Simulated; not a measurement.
# WSe2: scans of the energy surface, part 4 of 4

This session takes WSe2 and sets out to break the symmetry and see whether a relaxation comes back.

DFT PBE, scalar-relativistic, plane waves, PAW.

## 9. Relaxing from there

The input, input.yaml:

```yaml
crystal:
  lattice:
    - [3.3206937274, 0.0, 0.0]
    - [-1.6603468637, 2.8758051261, 0.0]
    - [0.0, 0.0, 30.514652543]
  atoms:
    - { symbol: W, position: [0.3370841039, 0.6716685954, 0.1257778709] }
    - { symbol: W, position: [0.3295825628, 0.661664738, 0.6242221291] }
    - { symbol: W, position: [0.671280847, 0.3367711722, 0.3741678112] }
    - { symbol: W, position: [0.6620524864, 0.3298954944, 0.8758321888] }
    - { symbol: Se, position: [0.3245930872, 0.6651577327, 0.3204692993] }
    - { symbol: Se, position: [0.3420735795, 0.6681756006, 0.8195506243] }
    - { symbol: Se, position: [0.6621309904, 0.3287876533, 0.0704540435] }
    - { symbol: Se, position: [0.6712023429, 0.3378790134, 0.56956588] }
    - { symbol: Se, position: [0.3331211285, 0.6647149624, 0.430398867] }
    - { symbol: Se, position: [0.3335455382, 0.6686183709, 0.9295812095] }
    - { symbol: Se, position: [0.6592456971, 0.3291050446, 0.1810987706] }
    - { symbol: Se, position: [0.6740876362, 0.337561622, 0.6788813058] }
basis:
  ecutwfc: 420
kpoints:
  mp_grid: { grid: [12, 12, 1] }
hamiltonian:
  xc: pbe
scf:
  occupations: { method: gaussian, width: 0.05 }
output:
  forces: true
  stress: true
  eigenvalues: true
relax:
  adjacent_minimum: "off"
  f_tol: 0.01
  max_steps: 80
  cell: { stress_tol: 0.1 }
```

On the command line:

```console
dft run input.yaml --threads 2 --pin off --max-ram 5120MiB --backend cpu --events-out ev --progress --plain --runs-dir out
```

What it wrote:

```text
Warning: RAYON_NUM_THREADS=2 ignored (pool sized by the plan → 2); use --threads N
Engine: dft, x86_64-unknown-linux-gnu
Pseudopotentials: kind: paw
Pseudopotential: W, paw, valence charge 14, recommended cutoff 420 eV (normal), W.paw
Pseudopotential: Se, paw, valence charge 16, recommended cutoff 420 eV (normal), Se.paw
Functional definition: PBE
  parameter kappa = 0.804
  parameter beta = 0.06672455060314922
  exchange = pbe_x(kappa = kappa, mu = beta*pi^2/3)
  correlation = pbe_c(beta = beta)
Crystal: 12 atoms, lattice volume = 291.405 Å³
Basis set: ecut = 420 eV, 5777 PW (Γ), exchange–correlation on 48×48×432 points (8 copies of the dense FFT grid, shifted against one another)
Bands: 111, of which v1, the nominal top of the filled ones, is band 92 counted from 1 (91 counted from 0)
Symmetry: 1 space group operations
Space group: P1 (ITA 1), of the structure as read, at distance tolerance 6.6e-5 Å
k-points: 74 of 144 (time reversal used)
Non-local potential: W, projectors of the file, l = 0: 3, l = 1: 2, l = 2: 2, l = 3: 1
Non-local potential: Se, projectors of the file, l = 0: 2, l = 1: 2, l = 2: 3, l = 3: 1
PAW form: soft (Blöchl's): semilocal exchange-correlation on the pseudo side does not see the compensation charge
PAW one-centre angular grid: W, 590 points (default); XC on 64 Gauss nodes
PAW one-centre angular grid: Se, 590 points (default); XC on 64 Gauss nodes
Initial density: superposition of atomic densities (neutral atoms: chi_scale 0, normalization atom), corrected by the library's trained network
Initial wavefunctions: pseudopotential atomic-orbital guess
Functional: x = pbe(κ = 0.804, μ = 0.2195149727645171), c = pbe(β = 0.06672455060314922)
SCF iter   1: F=—  HF=-85298.562766 eV  |F-HF|=—  |Δ(HF+E_count)|=         —  Δρ=4.46e-3  dr2=6.12e-2  ethr=1.77e-3  ⟨swp⟩=6.2  Hψ=28890  notcnv=0  defer=111
preconditioner: auto → Resta (q_TF=auto, 2.527 Å⁻¹)  ε∞=5.6  [insulator: Δε(μ)=1.483 eV  Ē_g=8.632 eV  σ=0.050 eV  W_gap=1.00  n_scr=102 (ndim 8)  ℏωp=18.5 eV  f_vac=0.208  D(μ)=0.00/eV (n_scr^D=0)  ε∞_Penn≈5.6]
SCF iter   2: F=—  HF=-85298.573773 eV  |F-HF|=—  |Δ(HF+E_count)|=   1.10e-2  Δρ=2.54e-3  dr2=1.12e-2  ethr=3.33e-5  ⟨swp⟩=2.0  Hψ=12107  notcnv=0  defer=410
SCF iter   3: F=—  HF=-85298.579971 eV  |F-HF|=—  |Δ(HF+E_count)|=   6.20e-3  Δρ=1.04e-3  dr2=4.89e-3  ethr=6.08e-6  ⟨swp⟩=2.0  Hψ=9273  notcnv=0  defer=410
SCF iter   4: F=—  HF=-85298.580791 eV  |F-HF|=—  |Δ(HF+E_count)|=   8.21e-4  Δρ=1.96e-4  dr2=3.36e-4  ethr=2.66e-6  ⟨swp⟩=2.0  Hψ=9307  notcnv=0  defer=410
SCF iter   5: F=—  HF=-85298.580801 eV  |F-HF|=—  |Δ(HF+E_count)|=   9.11e-6  Δρ=1.12e-4  dr2=1.65e-4  ethr=1.83e-7  ⟨swp⟩=2.0  Hψ=12991  notcnv=0  defer=410
SCF iter   6: F=—  HF=-85298.580819 eV  |F-HF|=—  |Δ(HF+E_count)|=   1.83e-5  Δρ=5.54e-5  dr2=2.88e-5  ethr=8.97e-8  ⟨swp⟩=2.0  Hψ=9605  notcnv=0  defer=410
SCF iter   7: F=—  HF=-85298.580779 eV  |F-HF|=—  |Δ(HF+E_count)|=   4.01e-5  Δρ=2.66e-5  dr2=5.23e-6  ethr=1.56e-8  ⟨swp⟩=2.0  Hψ=13945  notcnv=0  defer=558
SCF iter   8: F=—  HF=-85298.580783 eV  |F-HF|=—  |Δ(HF+E_count)|=   4.19e-6  Δρ=7.90e-6  dr2=5.27e-7  ethr=2.84e-9  ⟨swp⟩=2.0  Hψ=9797  notcnv=0  defer=564
SCF iter   9: F=—  HF=-85298.580783 eV  |F-HF|=—  |Δ(HF+E_count)|=   4.71e-7  Δρ=5.75e-6  dr2=3.23e-7  ethr=5.43e-11  ⟨swp⟩=10.9  Hψ=38699  notcnv=0
SCF iter  10: F=-85298.580783 eV  HF=-85298.580783 eV  |F-HF|=5.52e-8  |Δ(HF+E_count)|=   1.22e-8  Δρ=2.91e-6  dr2=8.83e-8  ethr=5.43e-11  ⟨swp⟩=3.1  Hψ=31325  notcnv=0
SCF 1 converged in 10 iterations: F = -85298.580783 eV  dr2 = 8.83e-8
relax step   1: F+E_penalty+E_count = -85298.58078337 eV  Δ(F+E_penalty+E_count) = +0.000e0 eV  max|allowed force component| = 1.091e0 eV/Å  Δτ_max = 0.0000 Å  P = +0.118 GPa  Ω = 291.405 Å³  (10 SCF iters, dr2 threshold 1.00e-7 eV, accepted)
[... 14 lines left out ...]
relax step   2: F+E_penalty+E_count = -85298.58700181 eV  Δ(F+E_penalty+E_count) = -6.218e-3 eV  max|allowed force component| = 1.141e0 eV/Å  Δτ_max = 0.0635 Å  P = +0.349 GPa  Ω = 291.020 Å³  energy of the carried Pulay correction = +5.712e-5 eV  (8 SCF iters, dr2 threshold 1.20e-6 eV, accepted)
[... 12 lines left out ...]
relax step   3: F+E_penalty+E_count = -85298.66002811 eV  Δ(F+E_penalty+E_count) = -7.303e-2 eV  max|allowed force component| = 7.806e-3 eV/Å  Δτ_max = 0.0316 Å  P = -0.005 GPa  Ω = 291.291 Å³  energy of the carried Pulay correction = +1.690e-5 eV  (8 SCF iters, dr2 threshold 1.20e-6 eV, accepted)
[... 10 lines left out ...]
relax step   4: F+E_penalty+E_count = -85298.66001671 eV  Δ(F+E_penalty+E_count) = +1.141e-5 eV  max|allowed force component| = 7.803e-3 eV/Å  Δτ_max = 0.0000 Å  P = -0.005 GPa  Ω = 291.291 Å³  stress off target by 4.89e-2 GPa  SCF on the basis re-selected at this cell (its energy is not comparable with the rows above)  (6 SCF iters)
basis re-selected at this cell: Δ(F+E_penalty+E_count) = +1.141e-5 eV, ΔP = +0.000 GPa vs the last step (what re-selecting the basis moved, of the pressure what is left beyond the Pulay correction that the steps carried, after the strain that the cell walked since its last selection, with what the two solves' SCF thresholds leave and, on support functions, any second-order correction that the steps lacked; it is no measure of the basis error at this ecutwfc). This SCF's stress stands 4.89e-2 GPa from its target on what of the cell is left free (relax.cell.stress_tol is 1.00e-1 GPa) and its largest allowed force component is 7.80e-3 eV/Å (relax.f_tol is 1.00e-2 eV/Å): within both
SCF converged after 6 iterations
Free energy (F): -85298.660017 eV
Harris-Foulkes:  -85298.660017 eV  (|F-HF|=1.60e-10)
Internal energy: -85298.660017 eV  (E = F + TS)
E sigma→0 (E₀):  -85298.660017 eV
Fermi energy:    10.482099 eV
--- Per-component energies (eV) ---
  E_band       = -3898.898756
  E_kinetic    = 2750.348495
  E_local      = -30478.202948  (includes V_loc(G=0)·N_el)
  E_nonlocal   = -4759.454814
  E_hartree    = 14541.474702
  E_xc         = -1902.492391
  E_vxc        = -1742.156322  (∫ρ·V_xc dr)
  E_paw        = -49542.406575  (= ΣΔE_a)
  E_vpaw       = 1247.622333  (= ΣTr[D̂ρ^β])
  E_aug_tail   = -0.004969  (compensation charges beyond the density's cutoff)
  E_ewald      = -15907.921517
  E_smearing   = -0.000000  (= −TS)
  E_closure    = -0.000000  (closes the sum)
  Σ components = -85298.660017   (vs F -85298.660017, Δ=0.00e0)
--- Forces (eV/Å), atoms counted from 1 ---
  atom   1  W     -0.00558763    -0.00031624    -0.00007931
  atom   2  W     -0.00729797    -0.00177448     0.00015854
  atom   3  W      0.00780323     0.00221555    -0.00380313
  atom   4  W      0.00392347    -0.00072409     0.00400745
  atom   5  Se    -0.00466513    -0.00081151     0.00272137
  atom   6  Se    -0.00003142     0.00095661    -0.00145095
  atom   7  Se     0.00294950     0.00004642    -0.00397923
  atom   8  Se     0.00319542     0.00073653    -0.00127045
  atom   9  Se    -0.00307820    -0.00140079     0.00103729
  atom  10  Se    -0.00393515    -0.00023286    -0.00252260
  atom  11  Se     0.00270673     0.00030816     0.00351538
  atom  12  Se     0.00401714     0.00099670     0.00166182
  max |Σ_I F_I| component: 3.82e-6 eV/Å
--- Stress (GPa, compression-positive) ---
       -0.003984       0.037537      -0.001774
        0.037537      -0.017517      -0.001258
       -0.001774      -0.001258       0.007752
  P = ⅓ Tr σ = -0.0046 GPa (-0.046 kbar)
--- Band table (eV; the first three rows and the last of 74) ---
  k-point 0: bands = ["-64.2777", "-64.2776", "-64.2776", "-64.2775", "-37.8002", "-37.8002", "-37.7998", "-37.7998", "-37.7998", "-37.7998", "-37.7997", "-37.7997", "-37.7997", "-37.7997", "-37.7993", "-37.7993", "-37.7993", "-37.7993", "-37.7992", "-37.7991", "-37.7679", "-37.7678", "-37.7675", "-37.7675", "-37.7675", "-37.7674", "-37.7673", "-37.7673", "-37.7667", "-37.7667", "-37.7664", "-37.7664", "-37.7663", "-37.7663", "-37.7662", "-37.7662", "-37.7547", "-37.7544", "-37.7543", "-37.7541", "-37.7526", "-37.7523", "-37.7522", "-37.7521", "-28.5399", "-28.5397", "-28.5396", "-28.5396", "-28.4340", "-28.4337", "-28.4337", "-28.4337", "-28.4329", "-28.4326", "-28.4325", "-28.4325", "-4.9757", "-4.9639", "-4.9631", "-4.9509", "-3.7569", "-3.7344", "-3.7342", "-3.7120", "3.4894", "3.5963", "3.5968", "3.7141", "7.2036", "7.3824", "7.3835", "7.3843", "7.3846", "7.3892", "7.3901", "7.3910", "7.3914", "7.5507", "7.5510", "7.9895", "8.4845", "8.4861", "8.4872", "8.4888", "8.4922", "8.4940", "8.4947", "8.4966", "9.1905", "9.4685", "9.4689", "9.6438", "12.6175", "12.6179", "12.6198", "12.6201", "12.6203", "12.6206", "12.6228", "12.6232", "12.7700", "12.7783", "12.7801", "12.7803", "12.7881", "12.7885", "12.7898", "12.7980", "14.0187", "14.3724", "14.3725"]
[... 3 lines left out ...]
--- Relaxed structure (3 steps of the walk, 3 accepted, 1 SCFs on fresh bases) ---
  F+E_penalty+E_count = -85298.66001671 eV   max|allowed force component| = 7.803e-3 eV/Å   (the final SCF, on the basis selected at the relaxed cell)
  cell:  # Å, volume = 291.2910 Å³
    - [3.3207986418471456, -0.0011171955495085121, 0.0003124757136260165]
    - [-1.6613668406504367, 2.876796990886693, 9.229615304197136e-6]
    - [0.002871414412821968, 0.001755745677271419, 30.497181063735443]
  atoms:
    - { symbol: W, position: [0.33070280590160583, 0.6654170657310063, 0.12566745752719236] }
    - { symbol: W, position: [0.33619806996575197, 0.6679630351320217, 0.6243321231821708] }
    - { symbol: W, position: [0.6650811278426758, 0.3332483925740968, 0.3750491204957032] }
    - { symbol: W, position: [0.6680349471636603, 0.33337930499465895, 0.8749510739360438] }
    - { symbol: Se, position: [0.3321355127509525, 0.666694765644245, 0.3200169051274627] }
    - { symbol: Se, position: [0.3348908893894117, 0.6667565156284984, 0.8199281296025985] }
    - { symbol: Se, position: [0.6639806730887394, 0.3321340468644564, 0.07064862567578553] }
    - { symbol: Se, position: [0.6694529807270414, 0.33465231050080974, 0.5693084258290099] }
    - { symbol: Se, position: [0.3318350011321264, 0.6665866294092516, 0.430072436092715] }
    - { symbol: Se, position: [0.3348004498357474, 0.6666719075360935, 0.9299834020440872] }
    - { symbol: Se, position: [0.6637259946293673, 0.3319888153184135, 0.1806868629512059] }
    - { symbol: Se, position: [0.6691615476729208, 0.3345072105664484, 0.6793554375360256] }
```

Wall time 6.3 min (2 threads of Intel Xeon Platinum 8488C (Sapphire Rapids), shared host); peak memory 1.9 GiB.

Step by step:

| step | E - E(step 1) (eV/cell) | largest force component (eV/Å) | pressure (GPa) | volume (Å³) |
| --- | --- | --- | --- | --- |
| 1 | 0.0000 | 1.0914 | 0.12 | 291.40 |
| 2 | -0.0062 | 1.1411 | 0.35 | 291.02 |
| 3 | -0.0792 | 0.0078 | 0.00 | 291.29 |
| 4 | -0.0792 | 0.0078 | 0.00 | 291.29 |

Step 1 is the start. Step 4 repeats the geometry before it on a plane-wave basis chosen anew for that cell, so its energy need not be comparable with the rows above.

|  | before | after | change |
| --- | --- | --- | --- |
| a (Å) | 3.321 | 3.321 | 0.0 % |
| b (Å) | 3.321 | 3.322 | 0.0 % |
| c (Å) | 30.515 | 30.497 | -0.1 % |
| β (°) | 90.00 | 89.99 | 0.0 % |
| γ (°) | 120.00 | 120.03 | 0.0 % |
| volume (Å³/atom) | 24.28 | 24.27 | 0.0 % |
| shortest distance (Å) | 2.493 | 2.548 | +2.2 % |
| space group (0.01 Å) | P1 | Cm | changed |

## 10. What came out

The summary covers parts 1 to 4. Changes of volume or cell count from the first structure of part 1.

| quantity | value |
| --- | --- |
| cost of the disturbance (symmetry broken, then relaxed, step 3) | 2161.6 meV/atom |
| end of the relaxation, from the reference (symmetry broken, then relaxed, step 3) | +0.0 meV/atom |
| final space group (symmetry broken, then relaxed, step 3) | C2/c (tolerance 0.05 Å; reference P6_3/mmc) |
| volume change (symmetry broken, then relaxed, step 3) | +1.25 % |
| cost of the disturbance (test of stability by relaxation, step 7) | 6.6 meV/atom |
| end of the relaxation, from the reference (test of stability by relaxation, step 7) | +0.0 meV/atom |
| final space group (test of stability by relaxation, step 7) | P-6m2 (tolerance 0.05 Å; reference P6_3/mmc) |
| volume change (test of stability by relaxation, step 7) | -0.04 % |

What this shows: Symmetry broken, then relaxed, step 3: it comes back to the reference (within 1.5 meV/atom), so the structure resists this disturbance. Test of stability by relaxation, step 7: it comes back to the reference (within 1.5 meV/atom), so the structure resists this disturbance. These runs have no spin-orbit coupling; with W it would split and shift bands. Layers here are held mostly by dispersion, which this level lacks, so their spacing and the stiffness across them are unreliable there. Where forces pass 15 eV/Å atoms stand far too close, the PAW spheres overlap strongly and those numbers are rough.
